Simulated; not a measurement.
# CH₂B₂F₂: one molecule under many settings, part 2 of 2

Gaussian basis; the settings change from run to run. The steps go on from the part before.

**7. B2GP-PLYP/pcseg-2**

Options: charge +1, multiplicity 2, coordinates scaled by 1.25, a point charge of 0.50 e beside it.

in.yaml

```yaml
crystal:
  periodic: [false, false, false]
  atoms:
    - {symbol: F, position_ang: [-0.791571, -2.618503, 0.456035]}
    - {symbol: B, position_ang: [-0.621388, -1.076467, -0.051807]}
    - {symbol: C, position_ang: [0.651201, 0.399825, 0.455734]}
    - {symbol: B, position_ang: [-0.542030, 0.675033, -0.980587]}
    - {symbol: F, position_ang: [-1.286397, 1.991134, -1.630342]}
    - {symbol: H, position_ang: [1.142165, 1.211843, 1.430536]}
    - {symbol: H, position_ang: [1.524397, -0.667864, 0.263308]}
basis:
  gaussian: {orbitals: pcseg-2, point_charges: [{charge: 0.50, position_ang: [4.264, -0.280, 0.071]}]}
total_charge: 1
magnetization: {spin_polarized: true, initial_magnetization: 1}
hamiltonian: {xc: {name: B2GP-PLYP}}
output: {forces: true}
```

Launch:

```sh
dft run in.yaml --threads 2 --pin off --events-out ev --progress --plain --max-ram 4352MiB
```

Output:

```text
Functional definition: B2GP-PLYP
  name "B2GP-PLYP"
  cite "Karton, Tarnopolsky, Lamère, Schatz & Martin, J. Phys. Chem. A 112, 12868 (2008) doi:10.1021/jp801805p"
  cite "Becke, Phys. Rev. A 38, 3098 (1988) doi:10.1103/PhysRevA.38.3098"
  cite "Lee, Yang & Parr, Phys. Rev. B 37, 785 (1988) doi:10.1103/PhysRevB.37.785"
  parameter a = 0.65
  parameter c = 0.36
  exchange = (1 - a)*b88_x + a*exact_x
  correlation = (1 - c)*lyp_c + c*(mp2_os + mp2_ss)
1067 factors; integrals over basis functions are off by at most 1.1e-3 eV
mean field evaluation 1: about -7812.5285 eV, gradient 5.5e1 eV
mean field evaluation 2: about -7812.5858 eV, gradient 5.5e1 eV
mean field evaluation 4: about -7823.4436 eV, gradient 8.1e0 eV
mean field evaluation 8: about -7824.0467 eV, gradient 9.0e-1 eV
mean field evaluation 16: about -7824.1329 eV, gradient 5.2e-2 eV
mean field evaluation 32: about -7824.1331 eV, gradient 1.2e-4 eV
mean field -7824.13311667 eV, -287.5315886495 hartree, gradient 8.9e-6 eV, S^2 0.782697; 2 other end points of the search recorded, 0 dependent functions left out
5 core orbitals not correlated: weight in the atoms' cores, before any rotation towards them, 1.000 or more for the frozen orbitals, at most 0.000 for the correlated occupied ones
reference -7824.13323626 eV, -287.5315930446 hartree; 13, 12 occupied and 160, 161 virtual orbitals, 1067 factors
second order -26.31242082 eV of doubles, -0.00000000 eV of singles
the calculation of the forces begins
Total energy: -7833.60570776 eV, -287.8796999514 hartree
Atom 0 at    -0.791571    -2.618503     0.456035 Å, force     1.015848     7.628457    -2.514150 eV/Å
Atom 1 at    -0.621388    -1.076467    -0.051807 Å, force    -1.115619    -5.246828     1.775054 eV/Å
Atom 2 at     0.651201     0.399825     0.455734 Å, force     1.864286     0.200788    -1.696294 eV/Å
Atom 3 at    -0.542030     0.675033    -0.980587 Å, force    -0.418942     3.723400     1.955743 eV/Å
Atom 4 at    -1.286397     1.991134    -1.630342 Å, force     3.415445    -6.470059     2.901889 eV/Å
Atom 5 at     1.142165     1.211843     1.430536 Å, force    -2.218948    -2.813719    -2.767416 eV/Å
Atom 6 at     1.524397    -0.667864     0.263308 Å, force    -2.950244     2.982399     0.368451 eV/Å
Dipole moment:     0.590477     0.072967     0.294944 e Å
```

It took 40 s on 2 threads of Arm Neoverse N1, shared host; peak memory 0.9 GiB.

Largest force 8.096 eV/Å, ⟨S²⟩ 0.783.

**8. wB97X/6-31G***

Options: multiplicity 3, high accuracy, the search for lower states set to full.

in.yaml

```yaml
crystal:
  periodic: [false, false, false]
  atoms:
    - {symbol: F, position_ang: [-0.633257, -2.094803, 0.364828]}
    - {symbol: B, position_ang: [-0.497111, -0.861174, -0.041446]}
    - {symbol: C, position_ang: [0.520961, 0.319860, 0.364587]}
    - {symbol: B, position_ang: [-0.433624, 0.540027, -0.784470]}
    - {symbol: F, position_ang: [-1.029117, 1.592907, -1.304274]}
    - {symbol: H, position_ang: [0.913732, 0.969475, 1.144429]}
    - {symbol: H, position_ang: [1.219518, -0.534292, 0.210646]}
basis:
  gaussian: {orbitals: "6-31G*"}
magnetization: {spin_polarized: true, initial_magnetization: 2}
hamiltonian: {xc: {name: wB97X}}
accuracy: high
scf: {lower_state_search: full}
output: {forces: true}
```

The command is unchanged.

Output:

```text
Functional definition: wB97X
  name "wB97X"
  cite "Chai & Head-Gordon, J. Chem. Phys. 128, 084106 (2008) doi:10.1063/1.2834918"
  cite "Becke, J. Chem. Phys. 107, 8554 (1997) doi:10.1063/1.475007"
  parameter omega = 0.3/bohr
  parameter cx = 0.157706
  parameter cx1 = 0.726479
  parameter cx2 = 1.04760
  parameter cx3 = -5.70635
  parameter cx4 = 13.2794
  parameter css1 = -4.33879
  parameter css2 = 18.2308
  parameter css3 = -31.7430
  parameter css4 = 17.2901
  parameter cos1 = 2.37031
  parameter cos2 = -11.3995
  parameter cos3 = 6.58405
  parameter cos4 = -3.78132
  # The coefficients of nought are those of the uniform gas.
  exchange = spin_sum(e_x_unif_sr(omega)*poly(b97_u_x, 1 - cx, cx1, cx2, cx3, cx4)) + cx*exact_x_sr(omega)
      + exact_x_lr(omega)
  correlation = spin_sum(e_c_pw_same_spin*poly(b97_u_same, 1, css1, css2, css3, css4))
      + integral(e_c_pw_opposite_spin*poly(b97_u_opposite, 1, cos1, cos2, cos3, cos4))
1693 factors; integrals over basis functions are off by at most 3.4e-9 eV
300 factors; integrals over basis functions are off by at most 1.8e-9 eV
mean field evaluation 1: about -7848.3978 eV, gradient 2.5e1 eV
mean field evaluation 2: about -7848.4639 eV, gradient 2.5e1 eV
mean field evaluation 4: about -7851.1122 eV, gradient 3.1e0 eV
mean field evaluation 8: about -7851.1774 eV, gradient 3.6e-1 eV
mean field evaluation 16: about -7851.1801 eV, gradient 5.0e-3 eV
mean field evaluation 32: about -7851.1801 eV, gradient 1.3e-6 eV
mean field evaluation 64: about -7851.1801 eV, gradient 1.0e-3 eV
mean field evaluation 96: about -7851.1799 eV, gradient 1.2e-1 eV
mean field evaluation 128: about -7850.4864 eV, gradient 9.7e0 eV
mean field evaluation 160: about -7851.1801 eV, gradient 1.7e-7 eV
mean field evaluation 192: about -7851.1801 eV, gradient 1.3e-5 eV
mean field -7851.18011505 eV, -288.5255475071 hartree, gradient 8.5e-8 eV, S^2 2.003652; 6 other end points of the search recorded, 0 dependent functions left out
the calculation of the forces begins
reference -7851.18011348 eV, -288.5255474493 hartree; 19, 17 occupied and 60, 62 virtual orbitals, 1693 factors
Total energy: -7851.18011348 eV, -288.5255474493 hartree
Atom 0 at    -0.633257    -2.094803     0.364828 Å, force    -0.230559    -0.960779    -0.355359 eV/Å
Atom 1 at    -0.497111    -0.861174    -0.041446 Å, force    -1.624669     0.489974     2.012005 eV/Å
Atom 2 at     0.520961     0.319860     0.364587 Å, force     2.329699    -2.371633    -1.369598 eV/Å
Atom 3 at    -0.433624     0.540027    -0.784470 Å, force     0.050563     1.643501    -0.082293 eV/Å
Atom 4 at    -1.029117     1.592907    -1.304274 Å, force    -0.407674    -0.076318    -0.874477 eV/Å
Atom 5 at     0.913732     0.969475     1.144429 Å, force    -1.353596     0.058830     0.744742 eV/Å
Atom 6 at     1.219518    -0.534292     0.210646 Å, force     1.236236     1.216425    -0.075020 eV/Å
Dipole moment:     0.170358    -0.068007     0.029207 e Å
```

It took 2.5 min on 2 threads of Arm Neoverse N1, shared host; peak memory 0.71 GiB.

Largest force 3.596 eV/Å, dipole 0.89 D, ⟨S²⟩ 2.004.

**9. B2PLYP/6-31G***

This run has coordinates scaled by 1.12, finite nuclei.

in.yaml

```yaml
crystal:
  periodic: [false, false, false]
  atoms:
    - {symbol: F, position_ang: [-0.709248, -2.346179, 0.408607]}
    - {symbol: B, position_ang: [-0.556764, -0.964515, -0.046419]}
    - {symbol: C, position_ang: [0.583476, 0.358243, 0.408338]}
    - {symbol: B, position_ang: [-0.485659, 0.604830, -0.878606]}
    - {symbol: F, position_ang: [-1.152612, 1.784056, -1.460787]}
    - {symbol: H, position_ang: [1.023379, 1.085812, 1.281760]}
    - {symbol: H, position_ang: [1.365860, -0.598407, 0.235924]}
basis:
  gaussian: {orbitals: "6-31G*", nuclear_model: gaussian}
hamiltonian: {xc: {name: B2PLYP}}
```

Launched as before.

Output:

```text
Functional definition: B2PLYP
  name "B2PLYP"
  cite "Grimme, J. Chem. Phys. 124, 034108 (2006) doi:10.1063/1.2148954"
  cite "Becke, Phys. Rev. A 38, 3098 (1988) doi:10.1103/PhysRevA.38.3098"
  cite "Lee, Yang & Parr, Phys. Rev. B 37, 785 (1988) doi:10.1103/PhysRevB.37.785"
  parameter a = 0.53
  parameter c = 0.27
  exchange = (1 - a)*b88_x + a*exact_x
  correlation = (1 - c)*lyp_c + c*(mp2_os + mp2_ss)
742 factors; integrals over basis functions are off by at most 8.8e-4 eV
mean field evaluation 1: about -7837.8495 eV, gradient 4.0e1 eV
mean field evaluation 2: about -7837.8679 eV, gradient 4.0e1 eV
mean field evaluation 4: about -7841.2148 eV, gradient 2.8e0 eV
mean field evaluation 8: about -7841.2488 eV, gradient 5.7e-1 eV
mean field evaluation 16: about -7841.2499 eV, gradient 8.9e-4 eV
mean field -7841.24994792 eV, -288.1606205959 hartree, gradient 4.5e-6 eV, S^2 0.000000; 0 other end points of the search recorded, 0 dependent functions left out
5 core orbitals not correlated: weight in the atoms' cores, before any rotation towards them, 1.000 or more for the frozen orbitals, at most 0.000 for the correlated occupied ones
reference -7841.25005398 eV, -288.1606244935 hartree; 13, 13 occupied and 61, 61 virtual orbitals, 742 factors
second order -21.72076183 eV of doubles, -0.00000000 eV of singles
Total energy: -7847.11465967 eV, -288.3761447776 hartree
```

It took 2.6 s on 2 threads of Arm Neoverse N1, shared host.

**10. r2SCAN0/ANO-RCC-VTZP**

Set apart from the defaults: D4 dispersion.

in.yaml

```yaml
crystal:
  periodic: [false, false, false]
  atoms:
    - {symbol: F, position_ang: [-0.633257, -2.094803, 0.364828]}
    - {symbol: B, position_ang: [-0.497111, -0.861174, -0.041446]}
    - {symbol: C, position_ang: [0.520961, 0.319860, 0.364587]}
    - {symbol: B, position_ang: [-0.433624, 0.540027, -0.784470]}
    - {symbol: F, position_ang: [-1.029117, 1.592907, -1.304274]}
    - {symbol: H, position_ang: [0.913732, 0.969475, 1.144429]}
    - {symbol: H, position_ang: [1.219518, -0.534292, 0.210646]}
basis:
  gaussian: {orbitals: ANO-RCC-VTZP}
hamiltonian: {xc: {name: r2SCAN0}, dispersion: d4}
output: {forces: true}
```

Launched as before.

Output:

```text
Functional definition: r2SCAN0
  name "r2SCAN0"
  cite "Bursch, Neugebauer, Ehlert & Grimme, J. Chem. Phys. 156, 134105 (2022) doi:10.1063/5.0086040"
  cite "Furness, Kaplan, Ning, Perdew & Sun, J. Phys. Chem. Lett. 11, 8208 (2020) doi:10.1021/acs.jpclett.0c02405"
  cite "Furness, Kaplan, Ning, Perdew & Sun, J. Phys. Chem. Lett. 11, 9248 (2020) doi:10.1021/acs.jpclett.0c03077"
  parent r2scan
  parameter a = 0.25
  parameter k0 = 0.174
  parameter k1 = 0.065
  parameter a1 = 4.9479
  exchange = (1 - a)*r2scan_x(k0 = k0, k1 = k1, a1 = a1) + a*exact_x
  correlation = r2scan_c
1303 factors; their error is unknown
mean field evaluation 1: about -7855.6904 eV, gradient 5.2e1 eV
mean field evaluation 2: about -7854.4691 eV, gradient 5.4e1 eV
mean field evaluation 4: about -7861.0134 eV, gradient 1.8e0 eV
mean field evaluation 8: about -7861.0266 eV, gradient 2.2e-2 eV
mean field evaluation 16: about -7861.0447 eV, gradient 9.8e-5 eV
mean field -7861.04468020 eV, -288.8880635899 hartree, gradient 1.2e-5 eV, S^2 0.000000; 0 other end points of the search recorded, 0 dependent functions left out
the calculation of the forces begins
reference -7861.04469796 eV, -288.8880642425 hartree; 18, 18 occupied and 160, 160 virtual orbitals, 1303 factors
Total energy: -7861.07273103 eV, -288.8890944389 hartree
Relativity: scalar
Atom 0 at    -0.633257    -2.094803     0.364828 Å, force     0.045709     0.320993    -0.097736 eV/Å
Atom 1 at    -0.497111    -0.861174    -0.041446 Å, force     0.007108    -0.195766     0.061519 eV/Å
Atom 2 at     0.520961     0.319860     0.364587 Å, force     0.040641    -0.012941     0.015060 eV/Å
Atom 3 at    -0.433624     0.540027    -0.784470 Å, force    -0.073892     0.140871     0.007680 eV/Å
Atom 4 at    -1.029117     1.592907    -1.304274 Å, force     0.155660    -0.254531     0.132708 eV/Å
Atom 5 at     0.913732     0.969475     1.144429 Å, force    -0.057581    -0.118952    -0.136080 eV/Å
Atom 6 at     1.219518    -0.534292     0.210646 Å, force    -0.117646     0.120325     0.016849 eV/Å
Dipole moment:     0.275973    -0.045443     0.214211 e Å
```

Wall time 21 s (2 threads of Arm Neoverse N1, shared host); peak memory 0.53 GiB.

Largest force 0.339 eV/Å, dipole 1.69 D.

**11. The runs in one table**

| level | charge | multiplicity | geometry | functions | energy (eV) | time |
| --- | --- | --- | --- | --- | --- | --- |
| B3LYP5/cc-pVTZ | 0 | 1 | shaken | 178 | -7847.900 | 4.1 s |
| B2GP-PLYP/def2-TZVPP | 0 | 1 | scaled | 183 | -7845.984 | 27 s |
| PBE-QIDH/aug-cc-pVDZ | 0 | 1 | shaken, point charge | 133 | -7845.862 | 7 s |
| B2GP-PLYP/cc-pVTZ | 0 | 1 | relaxed | 178 | -7852.983 | 7 s |
| wB97M-V/def2-TZVP | 0 | 1 | shaken | 167 | -7857.248 | 16 s |
| B2GP-PLYP/pcseg-2 | 1 | 2 | scaled, point charge | 178 | -7833.606 | 40 s |
| wB97X/6-31G* | 0 | 3 | relaxed | 79 | -7851.180 | 2.5 min |
| B2PLYP/6-31G* | 0 | 1 | scaled | 79 | -7847.115 | 2.6 s |
| r2SCAN0/ANO-RCC-VTZP | 0 | 1 | relaxed | 178 | -7861.073 | 21 s |

**12. Summary of results**

This closing draws on all 2 parts.

| quantity | value |
| --- | --- |
| runs | 9 |
| quickest | B2PLYP/6-31G*, 2.6 s |
| slowest | wB97X/6-31G*, 2.5 min |
| spread of total energies, same state and geometry | 8.1 eV |

**Reading.** Run time spans a factor of 58, from B2PLYP/6-31G* to wB97X/6-31G*. The jobs differ in tasks and options as well as level. The totals spread over 8 eV; they can't be compared across methods or bases. At the PBE0-D4/def2-TZVP geometry and in the same state, runs without warnings or point charges leave forces up to 0.34 eV/Å (r2SCAN0/ANO-RCC-VTZP), against 30.9 eV/Å where the atoms were moved.
